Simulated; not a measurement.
# CdTe: H on a Te site, part 2 of 3

Aim: put H on a Te site into a supercell of CdTe (P3_121 host), relax it, and see where its spin, its levels and any extra charge sit.

DFT PBE, scalar-relativistic, plane waves, PAW. The steps go on from the part before.

### Step 4. The neutral defect

File input.yaml:

```yaml
crystal:
  lattice:
    - [13.872079, 0.0, 0.0]
    - [-6.936039, 12.013573, 0.0]
    - [0.0, 0.0, 10.500072]
  atoms:
    - { symbol: Cd, position: [0.1676280245, 0.001530186, 0.3332491927] }
    - { symbol: Cd, position: [0.1673294308, 0.3285835464, 0.328057614] }
    - { symbol: Cd, position: [0.1885503536, 0.6718853427, 0.3484921926] }
    - { symbol: Cd, position: [0.503544405, 0.0064276129, 0.3414907808] }
    - { symbol: Cd, position: [0.4930177606, 0.3281692333, 0.3388663561] }
    - { symbol: Cd, position: [0.5021469955, 0.6711764175, 0.3330834546] }
    - { symbol: Cd, position: [0.8358963374, 0.0064073907, 0.3260374684] }
    - { symbol: Cd, position: [0.8361089629, 0.3421950367, 0.3336680748] }
    - { symbol: Cd, position: [0.8196181181, 0.6725533816, 0.3191480606] }
    - { symbol: Cd, position: [-0.0030564674, 0.1655064999, 0.662310912] }
    - { symbol: Cd, position: [-0.0031148764, 0.4905885181, 0.6706103215] }
    - { symbol: Cd, position: [-0.0332076364, 0.7565029658, 0.6181746604], spin: 0.2 }
    - { symbol: Cd, position: [0.3178366904, 0.1749992908, 0.6945574682], spin: 0.2 }
    - { symbol: Cd, position: [0.3352396581, 0.5012319455, 0.6655422377] }
    - { symbol: Cd, position: [0.3373489689, 0.8372248796, 0.676152519] }
    - { symbol: Cd, position: [0.6619562795, 0.1665577591, 0.6580442449] }
    - { symbol: Cd, position: [0.6645821957, 0.5008963273, 0.6654484326] }
    - { symbol: Cd, position: [0.6661068179, 0.8333433613, 0.6666771813] }
    - { symbol: Cd, position: [0.1931010917, 0.1763621472, -0.028303253], spin: 0.2 }
    - { symbol: Cd, position: [0.1711329049, 0.5010378287, -0.0004545493] }
    - { symbol: Cd, position: [0.1186713684, 0.7512305033, 0.0516133206], spin: 0.2 }
    - { symbol: Cd, position: [0.5036936694, 0.1671099034, 0.0031352068] }
    - { symbol: Cd, position: [0.5012211184, 0.5022115709, 0.0021038612] }
    - { symbol: Cd, position: [0.4989246856, 0.8326943036, 0.0023601773] }
    - { symbol: Cd, position: [0.8395847232, 0.1671652171, 0.0095207982] }
    - { symbol: Cd, position: [0.8255716989, 0.4882721534, -0.0027341921] }
    - { symbol: Cd, position: [0.8317588089, 0.8359113184, -0.0093298478] }
    - { symbol: H, position: [0.2165293419, 0.0969166854, 0.8326978914], spin: 0.2 }
    - { symbol: Te, position: [0.1646678908, 0.3360792204, 0.8277709626] }
    - { symbol: Te, position: [0.1644597406, 0.6642935794, 0.8305967395] }
    - { symbol: Te, position: [0.5033918066, 0.0024045302, 0.8368983182] }
    - { symbol: Te, position: [0.5055397742, 0.3369982572, 0.8378301145] }
    - { symbol: Te, position: [0.4998650229, 0.6668333901, 0.8341325397] }
    - { symbol: Te, position: [0.8332576845, 0.0026732747, 0.8306193885] }
    - { symbol: Te, position: [0.8296380449, 0.3251989793, 0.8333885637] }
    - { symbol: Te, position: [0.8332329667, 0.6640622354, 0.8373106345] }
    - { symbol: Te, position: [0.0123189672, 0.1593483259, 0.1554642465] }
    - { symbol: Te, position: [0.0062673617, 0.5091854512, 0.1639590562] }
    - { symbol: Te, position: [-0.0008966982, 0.8411944844, 0.1633118188] }
    - { symbol: Te, position: [0.3325385694, 0.1636808117, 0.1622464337] }
    - { symbol: Te, position: [0.3344935744, 0.5010521068, 0.1685149414] }
    - { symbol: Te, position: [0.336934549, 0.8364288192, 0.1725690989] }
    - { symbol: Te, position: [0.6698992917, 0.1706284882, 0.1720276326] }
    - { symbol: Te, position: [0.6642368555, 0.4932334265, 0.1678206541] }
    - { symbol: Te, position: [0.668066973, 0.8349889865, 0.1647021606] }
    - { symbol: Te, position: [0.1659866471, 0.1644811478, 0.5040086717] }
    - { symbol: Te, position: [0.1630516047, 0.4930014098, 0.5009759281] }
    - { symbol: Te, position: [0.1745903348, 0.8403851029, 0.5032927439] }
    - { symbol: Te, position: [0.4820124968, 0.1605120842, 0.5118234416] }
    - { symbol: Te, position: [0.5006492976, 0.501537652, 0.4981630843] }
    - { symbol: Te, position: [0.4998088427, 0.8346653257, 0.5024586331] }
    - { symbol: Te, position: [0.8344517533, 0.1712195327, 0.4945908015] }
    - { symbol: Te, position: [0.8379609692, 0.5102947468, 0.5018266892] }
    - { symbol: Te, position: [0.8307609299, 0.8355450904, 0.4951064865] }
magnetization:
  spin_polarized: true
basis:
  ecutwfc: 420
  fft_grid_basis: typed
kpoints:
  mp_grid: { grid: [3, 3, 1] }
hamiltonian:
  xc: pbe
  pseudopotentials: { kind: paw }
scf:
  occupations: { method: gaussian, width: 0.05 }
output:
  forces: true
  stress: false
  eigenvalues: true
  bader: true
  write_density: true
  volumetric_format: npy
  populations: true
```

Started as:

```sh
$ dft run input.yaml --threads 8 --pin off --max-ram 16384MiB --backend cpu --events-out ev --progress --plain --runs-dir out
```

The log of the run:

```text
Warning: RAYON_NUM_THREADS=8 ignored (pool sized by the plan → 8); use --threads N
[... 10 set-up lines as earlier in the session ...]
Crystal: 54 atoms, lattice volume = 1749.871 Å³
Basis set: ecut = 420 eV, 34145 PW (Γ), exchange–correlation on 192×192×144 points (8 copies of the dense FFT grid, shifted against one another)
Bands: 575, of which v1, the nominal top of the filled ones, is band 479 counted from 1 (478 counted from 0)
[... 2 set-up lines as earlier in the session ...]
Magnetic group: BNS 1.1 (UNI 1), of the structure as read, at distance tolerance 1.2e-4 Å
k-points: 5 of 9 (time reversal used)
[... 7 set-up lines as earlier in the session ...]
Initial density: superposition of atomic densities (chi_scale 0.1, normalization cell)
Starting moments: Σ|m| = 1 μB on 5 of 54 sites
[... 2 set-up lines as earlier in the session ...]
iter 1 solved again at ethr=2.45e-3 eV; its pass at ethr=3.10e-3 eV (dr2=2.35e1 eV) is discarded
SCF iter   1: F=—  HF=-404389.094927 eV  |F-HF|=—  |Δ(HF+E_count)|=         —  Δρ=1.32e-2 (↑1.32e-2 ↓1.24e-2)  dr2=2.36e1  dr2_m=1.47e-1  M=0.058 μB ∫|m|=0.133 μB  β_m=0.30  ethr=2.45e-3  ⟨swp⟩=3.4  Hψ=27670  notcnv=0
preconditioner: auto → Resta (q_TF=auto, 2.467 Å⁻¹)  ε∞=4.5  [insulator: Δε(μ)=0.304 eV  Ē_g=10.444 eV  σ=0.050 eV  W_gap=0.52  n_scr=440 (ndim 8)  ℏωp=19.5 eV  f_vac=0.065  D(μ)=14.58/eV (n_scr^D=58)  ε∞_Penn≈4.5]
spin=Collinear: Resta preconditioning applied to the charge; magnetization (m = ρ↑ − ρ↓) channel mixes plain (no charge-response kernel on spin).
SCF iter   2: F=—  HF=-404384.848286 eV  |F-HF|=—  |Δ(HF+E_count)|=    4.25e0  Δρ=8.99e-3 (↑8.99e-3 ↓8.72e-3)  dr2=1.08e1  dr2_m=7.54e-2  M=0.043 μB ∫|m|=0.100 μB  β_m=0.30  ethr=2.45e-3  ⟨swp⟩=2.0  Hψ=6712  notcnv=0
[... 6 lines left out ...]
spin-set hold released at iteration 7 (site moments contracting): the magnetisation degrees of freedom join the quasi-Newton model from the next iteration; the mixer history was flushed
[... 3 lines left out ...]
SCF iter  11: F=—  HF=-404381.776798 eV  |F-HF|=—  |Δ(HF+E_count)|=   1.90e-5  Δρ=3.50e-6 (↑3.50e-6 ↓3.33e-6)  dr2=1.11e-6  dr2_m=6.75e-8  M=-0.000 μB ∫|m|=0.000 μB  β_m=0.96  ethr=1.28e-9  ⟨swp⟩=2.0  Hψ=7276  notcnv=0  defer=882
SCF iter  12: F=—  HF=-404381.776799 eV  |F-HF|=—  |Δ(HF+E_count)|=   1.24e-6  Δρ=2.14e-6 (↑2.14e-6 ↓2.13e-6)  dr2=3.08e-7  dr2_m=1.64e-8  M=-0.000 μB ∫|m|=0.000 μB  β_m=0.96  ethr=1.15e-10  ⟨swp⟩=2.0  Hψ=9436  notcnv=0  defer=882
SCF iter  13: F=-404381.776799 eV  HF=-404381.776799 eV  |F-HF|=1.79e-8  |Δ(HF+E_count)|=   2.93e-7  Δρ=5.78e-7 (↑5.78e-7 ↓5.61e-7)  dr2=2.67e-8  dr2_m=1.30e-10  M=-0.000 μB ∫|m|=0.000 μB  ethr=1.04e-11  ⟨swp⟩=12.4  Hψ=32015  notcnv=0
SCF 1 converged in 13 iterations: F = -404381.776799 eV  dr2 = 2.67e-8
WARN: the starting moments were not kept: the SCF closed with an absolute magnetisation of 4.3e-5 μB, where they sum to 1 μB in size (5 sites). That is at most 0.1 of that sum. Measured as dr2_m measures the in/out step, that magnetisation stands 1.8e-11 eV from none, at or under the dr2_threshold of 1.0e-7 eV: it is no larger than a step whose dr2_m would equal this threshold. The system may hold no moment; this SCF shows only that its start led to no more than that. To try another start: raise the starting moments (crystal.atoms[].spin, magnetization.per_species, magnetization.initial_magnetization, or on a non-collinear deck that types none of these the spinor_matrix: blocks that start its atoms; where the total moment is fixed, keep their sum and leave initial_magnetization as it is; typed ones take the place of any that the run laid by itself, positive ones on a crystal's lanthanoids without a Hubbard term where scf.initial_density.shell_occupations: [] is typed) or, if the notice of its spin-set hold's release reads "site moments contracting" or "site moments show no strong build", lengthen the hold (scf.mixing.spin_hold: { on: { confirm: 4 } }). Each may lead to a state that holds a moment. A second SCF, from the converged charge density, with the starting moments and any scf.initial_density.shell_occupations laid on it anew, would have followed, and was not run: the deck does not ask for one (magnetization.retry_lost_moments is false, the default). To let it run, set magnetization.retry_lost_moments: true and run the deck again, where that key's refused combinations let it; where memory then withholds it, that run's warning says so.
SCF converged after 13 iterations
Magnetization: -0.0000 μB (478.5000 up, 478.5000 down)
Absolute magnetization: 0.0000 μB (∫|ρ↑−ρ↓|, with the PAW one-centre terms)
Spin contamination: 0.0000 ħ² per cell (⟨S²⟩ above its minimum at these occupations)
Per-site moments (μB) at R_I (Å): [(-3.064222731965539e-7, 1.1934874792040477), (-2.73336808381497e-8, 1.1926699954292057), (-1.2209596164647143e-8, 1.1644383223423007), (-2.0572511996351592e-7, 1.196474816276304), (-2.6813737187853872e-8, 1.1911337071875814), (-2.259823322184789e-7, 1.192479176375628), (-2.042964821783863e-7, 1.1959367553802076), (-4.3531162333923136e-7, 1.1936585123105323), (-1.589920024624435e-8, 1.1664951541119586), (-2.455919934490194e-7, 1.1849862623720513), (-1.5629877250689759e-7, 1.1844489543097414), (-1.4259687788907929e-7, 1.149401514400697), (-2.9891764439129e-7, 0.7966618539965186), (-1.277752081872558e-7, 1.1904199467934948), (-3.3306503433961086e-7, 1.1759389896575625), (-1.102325524250336e-7, 1.1945353920114052), (-1.9515149132669775e-7, 1.1867616762957331), (-1.2442378777129356e-7, 1.1910937086982918), (-2.738689453965223e-7, 0.8050090727865769), (-1.9758375078510838e-7, 1.1871656259366345), (-1.407046151683817e-7, 1.1486596144388879), (-2.4378872834437467e-7, 1.1853584920213596), (-1.2844612075361574e-7, 1.1930827232506156), (-1.2829129070967924e-7, 1.1910737590327924), (-1.1014791277411094e-7, 1.192801834692748), (-1.5017385869999136e-7, 1.1818726424504449), (-3.3448183669928314e-7, 1.1760288278117226), (-1.6102246341454697e-6, 0.7966618539965186), (2.444590333070951e-7, 1.1828186675159946), (1.1060120528090544e-7, 1.1674191650933572), (-4.4825876778587266e-8, 1.1759389896575625), (2.4861017201698935e-7, 1.1842252532051305), (7.098689757314685e-8, 1.1933328368781746), (-4.143096996170269e-8, 1.1760288278117226), (3.714915878552639e-8, 1.1818726424504449), (1.1200417545892363e-7, 1.166402329527343), (-4.408918910028429e-7, 1.192801834692748), (4.6513438656153465e-8, 1.2013641302098241), (-6.572814243893467e-8, 1.1486596144388879), (-2.7456175249345423e-7, 1.175142272464274), (1.5366048614781174e-8, 1.1871656259366345), (-4.79484382548005e-8, 1.1783957339288162), (-2.883747885796673e-8, 1.19201817057289), (7.771953968446498e-8, 1.1664951541119586), (1.3563839977297482e-8, 1.1910737590327924), (-2.6183322717700883e-7, 1.1779227521320839), (7.365082495329398e-8, 1.1644383223423007), (-6.065320758556681e-8, 1.149401514400697), (-4.5640367433370956e-7, 1.1937904165080708), (1.4890967680807695e-8, 1.1867616762957331), (1.0293134283135187e-8, 1.1910937086982918), (-2.3581648425438788e-8, 1.193206585459705), (5.194739895894449e-8, 1.1983612529349783), (-5.03981137690778e-8, 1.1812352056032391)]
Free energy (F): -404381.776799 eV
Harris-Foulkes:  -404381.776799 eV  (|F-HF|=1.79e-8)
Internal energy: -404381.758407 eV  (E = F + TS)
E sigma→0 (E₀):  -404381.767603 eV
Entropy (-TS):   -0.018393 eV (-0.341 meV/atom)
Fermi energy:    8.913795 eV
--- Per-component energies (eV) ---
  E_band       = -20644.341296
  E_kinetic    = 18319.147697
  E_local      = -139985.788244  (includes V_loc(G=0)·N_el)
  E_nonlocal   = -7161.609738
  E_hartree    = 70674.969277
  E_xc         = -7997.053014
  E_vxc        = -8682.159940  (∫ρ·V_xc dr)
  E_paw        = -231479.752587  (= ΣΔE_a)
  E_vpaw       = -24483.904691  (= ΣTr[D̂ρ^β])
  E_aug_tail   = -0.005445  (compensation charges beyond the density's cutoff)
  E_ewald      = -106751.666354
  E_smearing   = -0.018393  (= −TS)
  E_closure    = 0.000000  (closes the sum)
  Σ components = -404381.776799   (vs F -404381.776799, Δ=0.00e0)
--- Forces (eV/Å), atoms counted from 1 ---
  atom   1  Cd    -0.00242867     0.00710987     0.01210036
  atom   2  Cd     0.00302476    -0.00814243     0.00457135
  atom   3  Cd    -0.00288961    -0.02346873    -0.01101045
  atom   4  Cd     0.00352838     0.01121880     0.01938955
  atom   5  Cd     0.00214301     0.00226799    -0.00993633
  atom   6  Cd     0.00182251    -0.03006493     0.00897020
  atom   7  Cd     0.00107040     0.01552364    -0.01450575
  atom   8  Cd     0.01711519     0.01847326    -0.01207907
  atom   9  Cd    -0.00910278    -0.01282851     0.01052802
  atom  10  Cd    -0.00138857     0.00852707     0.00190302
  atom  11  Cd    -0.02980281    -0.01916585    -0.02307422
  atom  12  Cd    -0.01741893    -0.00789236     0.01480101
  atom  13  Cd     0.00903819     0.00557840    -0.01688590
  atom  14  Cd     0.01065705     0.00287110    -0.00068603
  atom  15  Cd    -0.00225403    -0.00243373    -0.00638015
  atom  16  Cd    -0.00909919    -0.00347338    -0.00505782
  atom  17  Cd     0.02418901     0.00972272     0.00185196
  atom  18  Cd    -0.00004970     0.00118706    -0.00034381
  atom  19  Cd    -0.01036351     0.00080148    -0.01226177
  atom  20  Cd    -0.02173455    -0.00086823     0.02022643
  atom  21  Cd     0.02683042     0.00143814    -0.02098204
  atom  22  Cd    -0.00661893     0.01050454    -0.00973974
  atom  23  Cd     0.00687549    -0.01089469    -0.00472736
  atom  24  Cd     0.00898324    -0.00504863    -0.00681550
  atom  25  Cd    -0.00248158     0.00474180     0.00793459
  atom  26  Cd     0.02508333     0.00271295     0.01486774
  atom  27  Cd    -0.00441862     0.00758562     0.01479735
  atom  28  H     -0.01592443     0.00442691     0.02422586
  atom  29  Te     0.01472258    -0.03466665     0.00065597
  atom  30  Te     0.02634499     0.02988031     0.01024647
  atom  31  Te     0.00760690    -0.00891532    -0.01515965
  atom  32  Te    -0.00696389    -0.01094669     0.03541054
  atom  33  Te    -0.00224801     0.01910225     0.00314042
  atom  34  Te    -0.01937163    -0.01518828    -0.00422177
  atom  35  Te     0.00391696    -0.00165369     0.00172969
  atom  36  Te    -0.00833451    -0.01727735    -0.03307617
  atom  37  Te    -0.01218900    -0.01001840     0.00849618
  atom  38  Te     0.01108419     0.00660481     0.00689530
  atom  39  Te    -0.03313432     0.02283159     0.01174028
  atom  40  Te    -0.00137861     0.01254447     0.01813402
  atom  41  Te     0.01150732     0.01440870     0.02291392
  atom  42  Te    -0.01505755    -0.01927288    -0.01625784
  atom  43  Te     0.01447473    -0.00841517    -0.00656804
  atom  44  Te    -0.02113015    -0.00675536     0.00213874
  atom  45  Te     0.01505953     0.00883614    -0.02639790
  atom  46  Te     0.01311793    -0.00127018    -0.02299378
  atom  47  Te    -0.00205806    -0.00082960    -0.02911469
  atom  48  Te     0.02879519     0.02883534    -0.00277746
  atom  49  Te     0.00514900    -0.03182647    -0.00050701
  atom  50  Te    -0.02706275     0.02211742    -0.02753856
  atom  51  Te    -0.01367668     0.00657162     0.01931491
  atom  52  Te     0.00267264    -0.00986186     0.00034497
  atom  53  Te    -0.01082636     0.02510470     0.03434498
  atom  54  Te     0.01459453    -0.01035148     0.00742524
  max |Σ_I F_I| component: 2.17e-6 eV/Å
--- Band table (eV; the first three rows and the last of 10) ---
[... 4 lines left out ...]
--- Löwdin populations: 54 sites ---
  site symbol       q [e]    m [muB]
     0     Cd     18.9153    -0.0000
     1     Cd     18.9156    -0.0000
     2     Cd     18.9223    -0.0000
     3     Cd     18.9258    -0.0000
     4     Cd     18.9153    -0.0000
     5     Cd     18.9205    -0.0000
     6     Cd     18.9255    -0.0000
     7     Cd     18.9368    -0.0000
     8     Cd     18.9196    -0.0000
     9     Cd     18.9142    -0.0000
    10     Cd     18.9197    -0.0000
    11     Cd     18.9424    -0.0000
    12     Cd     18.8829     0.0000
    13     Cd     18.9102    -0.0000
    14     Cd     18.9220    -0.0000
    15     Cd     18.9168    -0.0000
    16     Cd     18.9156    -0.0000
    17     Cd     18.9111    -0.0000
    18     Cd     18.8860     0.0000
    19     Cd     18.9158    -0.0000
    20     Cd     18.9381    -0.0000
    21     Cd     18.9142    -0.0000
    22     Cd     18.9115    -0.0000
    23     Cd     18.9114    -0.0000
    24     Cd     18.9175    -0.0000
    25     Cd     18.9207    -0.0000
    26     Cd     18.9209    -0.0000
    27      H      1.5179    -0.0000
    28     Te     16.8994     0.0000
    29     Te     16.8733     0.0000
    30     Te     16.8892    -0.0000
    31     Te     16.9030     0.0000
    32     Te     16.8951     0.0000
    33     Te     16.8889    -0.0000
    34     Te     16.8700     0.0000
    35     Te     16.8754     0.0000
    36     Te     16.8762    -0.0000
    37     Te     16.9437     0.0000
    38     Te     16.8594    -0.0000
    39     Te     16.8752    -0.0000
    40     Te     16.8850     0.0000
    41     Te     16.9060    -0.0000
    42     Te     16.8781    -0.0000
    43     Te     16.8688     0.0000
    44     Te     16.8924     0.0000
    45     Te     16.8788    -0.0000
    46     Te     16.8666     0.0000
    47     Te     16.8615    -0.0000
    48     Te     16.8786    -0.0000
    49     Te     16.8819     0.0000
    50     Te     16.8934     0.0000
    51     Te     16.8811    -0.0000
    52     Te     16.9367     0.0000
    53     Te     16.9103    -0.0000
  spilling = 0.005900 (of n_electrons = 957.000000)
--- Bader charges: 54 sites ---
  site symbol  charge [e]  shift [e]    m [muB]
     0     Cd      0.5353     0.0002     0.0000
     1     Cd      0.5361     0.0002     0.0000
     2     Cd      0.5232     0.0003     0.0000
     3     Cd      0.5227     0.0002     0.0000
     4     Cd      0.5360     0.0002     0.0000
     5     Cd      0.5257     0.0002     0.0000
     6     Cd      0.5227     0.0002     0.0000
     7     Cd      0.5163     0.0001     0.0000
     8     Cd      0.5235     0.0003     0.0000
     9     Cd      0.5200     0.0003     0.0000
    10     Cd      0.5214     0.0002     0.0000
    11     Cd      0.5083     0.0005     0.0000
    12     Cd      0.5831     0.0009     0.0000
    13     Cd      0.5259     0.0003     0.0000
    14     Cd      0.5162     0.0003     0.0000
    15     Cd      0.5333     0.0001     0.0000
    16     Cd      0.5271     0.0002     0.0000
    17     Cd      0.5248     0.0002     0.0000
    18     Cd      0.5837     0.0009     0.0000
    19     Cd      0.5264     0.0002     0.0000
    20     Cd      0.5090     0.0005     0.0000
    21     Cd      0.5195     0.0003     0.0000
    22     Cd      0.5261     0.0002     0.0000
    23     Cd      0.5244     0.0002     0.0000
    24     Cd      0.5339     0.0001     0.0000
    25     Cd      0.5208     0.0002     0.0000
    26     Cd      0.5158     0.0003     0.0000
    27      H     -0.3530     0.0013     0.0000
    28     Te     -0.5402     0.0003     0.0000
    29     Te     -0.5194     0.0003     0.0000
    30     Te     -0.5296     0.0003     0.0000
    31     Te     -0.5440     0.0003     0.0000
    32     Te     -0.5443     0.0002     0.0000
    33     Te     -0.5293     0.0003     0.0000
    34     Te     -0.5204     0.0003     0.0000
    35     Te     -0.5221     0.0003     0.0000
    36     Te     -0.5437     0.0001     0.0000
    37     Te     -0.5890     0.0001     0.0000
    38     Te     -0.5025     0.0005     0.0000
    39     Te     -0.5213     0.0003     0.0000
    40     Te     -0.5331     0.0002     0.0000
    41     Te     -0.5507     0.0002     0.0000
    42     Te     -0.5300     0.0002     0.0000
    43     Te     -0.5210     0.0003     0.0000
    44     Te     -0.5374     0.0002     0.0000
    45     Te     -0.5253     0.0003     0.0000
    46     Te     -0.5184     0.0003     0.0000
    47     Te     -0.5052     0.0004     0.0000
    48     Te     -0.5452     0.0001     0.0000
    49     Te     -0.5299     0.0003     0.0000
    50     Te     -0.5390     0.0002     0.0000
    51     Te     -0.5323     0.0002     0.0000
    52     Te     -0.5815     0.0001     0.0000
    53     Te     -0.5535     0.0002     0.0000
  estimated error of the sums over rays = 4.6e-4 e
```

It took 4.2 min on 8 threads of Intel Xeon 6975P-C (Granite Rapids), shared host; peak memory 11 GiB.

Density of the defect cell less that of the perfect one in a lattice plane of the grid's cell (edges 13.87 and 13.87 Å, at 0.828 of the third edge), which holds H and Te.

Values in e/Å³, 12 rows by 12 columns:
```
 -0.05  -0.40  -0.40  -0.04   0.00  -0.02  -0.02   0.00   0.00  -0.01  -0.03   0.00
 -0.05  -0.05  -0.04  -0.01   0.01   0.00   0.00   0.00   0.00   0.00   0.01  -0.01
 -0.01  -0.01  -0.03  -0.03   0.00   0.00   0.01   0.00   0.00   0.00  -0.03  -0.05
  0.00   0.03   0.06  -0.03   0.00   0.01  -0.05  -0.02   0.00  -0.01  -0.40   0.00
  0.00   0.04   0.02   0.00   0.00   0.01  -0.01   0.00   0.00   0.03   0.03   0.00
  0.00   0.00   0.00   0.00   0.00   0.00   0.00   0.00   0.00   0.00   0.00  -0.01
  0.00   0.01   0.07   0.00   0.00   0.00   0.01   0.06   0.00   0.00  -0.07  -0.08
  0.00   0.07  -0.03  -0.06   0.00  -0.04  -0.65   0.04   0.00   0.00  -0.49  -0.01
  0.00  -0.01  -0.04   0.02   0.03  -0.04  -0.03   0.00   0.00   0.09   0.08   0.00
 -0.01   0.00   0.04   0.17   0.06   0.00   0.00   0.00   0.00   0.00   0.00   0.00
  0.00  -0.03  -0.12  -0.10  -0.03   0.00   0.01   0.03   0.00   0.00   0.04   0.01
 -0.01  -0.37 -16.06  -0.39  -0.01  -0.02  -0.40   0.02   0.00   0.04   0.06  -0.03
```
Columns run along the first of these edges and rows up along the second, over one cell in 12 and 12 even steps from the bottom left corner. Atoms in the plane (fractional): H at (0.22, 0.10), Te at (0.16, 0.34), Te at (0.16, 0.66), Te at (0.50, 0.00), Te at (0.51, 0.34), Te at (0.50, 0.67), Te at (0.83, 0.00), Te at (0.83, 0.33), Te at (0.83, 0.66).

(Part 2 of 3 ends here.)
